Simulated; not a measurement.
# TaO2: the cost of one run

Computed with an electronic-structure code (DFT PBEsol, scalar-relativistic, plane waves, PAW, unless a step's input says otherwise).

2 further runs of the same task are left out: 2 set aside as unsound or not needed. Runs told in other sessions of the task aren't counted.

## (1) Starting point

Symmetry: P4_2/mnm, No. 136, tetragonal system. Conventional cell: a = 4.951 Å, b = 4.951 Å, c = 2.851 Å, α = 90.00°, β = 90.00°, γ = 90.00°. Ta (site symmetry mmm) is surrounded by 6 O at 2.01 to 2.07 Å. Around O (site symmetry m2m) lie 3 Ta at 2.01 to 2.07 Å.

Structure file:

```cif
data_structure
_symmetry_space_group_name_H-M 'P4_2/mnm'
_symmetry_Int_Tables_number 136
_cell_length_a 4.9509
_cell_length_b 4.9509
_cell_length_c 2.8508
_cell_angle_alpha 90.000
_cell_angle_beta 90.000
_cell_angle_gamma 90.000
_cell_volume 69.88
loop_
_atom_site_label
_atom_site_type_symbol
_atom_site_symmetry_multiplicity
_atom_site_Wyckoff_symbol
_atom_site_fract_x
_atom_site_fract_y
_atom_site_fract_z
_atom_site_occupancy
Ta1 Ta 2 b 0.50000 0.50000 0.00000 1
O1 O 4 g 0.21344 0.78656 0.00000 1
```

It goes back to an entry of the Materials Project, which need not be the stable form.

It is built from the cell relaxed beforehand with the same method (11.65 Å³/atom).

## (2) Zero of energy

The cell is repeated 2 times, 12 atoms in all. The reference gives a free energy of -43724.1134 eV, pressure -0.02 GPa, largest force 0.007 eV/Å and gap on the mesh none (metal). It was computed beforehand with the settings of the runs below.

## (3) Next: sliding across a plane

The cut lies on the cell's a–b face, a (1 0 0) plane of area 14.11 Å², between layers 1.06 Å apart (Ta below, O above); the cell is 9.9 Å thick. Vector c is tilted by f times 1·a − 1·b (length 5.713 Å) with the atoms' Cartesian places fixed: one unrelaxed fault per cell.

## (4) f = 0.200

File input.yaml:

```yaml
crystal:
  lattice:
    - [0.0, -4.9509447961, 0.0]
    - [0.0, 0.0, -2.850824128]
    - [9.9018895923, -0.9901889592, 0.5701648256]
  atoms:
    - { symbol: Ta, position: [-0.18933, 0.68933, 0.94665] }
    - { symbol: Ta, position: [-0.08933, 0.58933, 0.44665] }
    - { symbol: Ta, position: [0.46067, 0.03933, 0.19665] }
    - { symbol: Ta, position: [0.36067, 0.13933, 0.69665] }
    - { symbol: O, position: [0.6527624091, 0.560673601, 0.3033680051] }
    - { symbol: O, position: [0.5527624091, 0.660673601, 0.8033680051] }
    - { symbol: O, position: [0.2685775909, 0.517986399, 0.0899319949] }
    - { symbol: O, position: [0.1685775909, 0.617986399, 0.5899319949] }
    - { symbol: O, position: [0.7758903889, 0.010673601, 0.0533680051] }
    - { symbol: O, position: [0.6758903889, 0.110673601, 0.5533680051] }
    - { symbol: O, position: [0.1454496111, 0.067986399, 0.3399319949] }
    - { symbol: O, position: [0.0454496111, 0.167986399, 0.8399319949] }
basis:
  ecutwfc: 420
kpoints:
  mp_grid: { grid: [10, 16, 5] }
hamiltonian:
  xc: pbesol
scf:
  occupations: { method: gaussian, width: 0.15 }
output:
  forces: true
  stress: true
  eigenvalues: true
```

On the command line:

```bash
> dft run input.yaml --threads 2 --pin off --max-ram 5120MiB --backend cpu --events-out ev --progress --plain --runs-dir out
```

What time and memory should one allow on 2 threads of Arm Neoverse V2, shared host?

About 2.8 min, with a peak of 2.2 GiB.
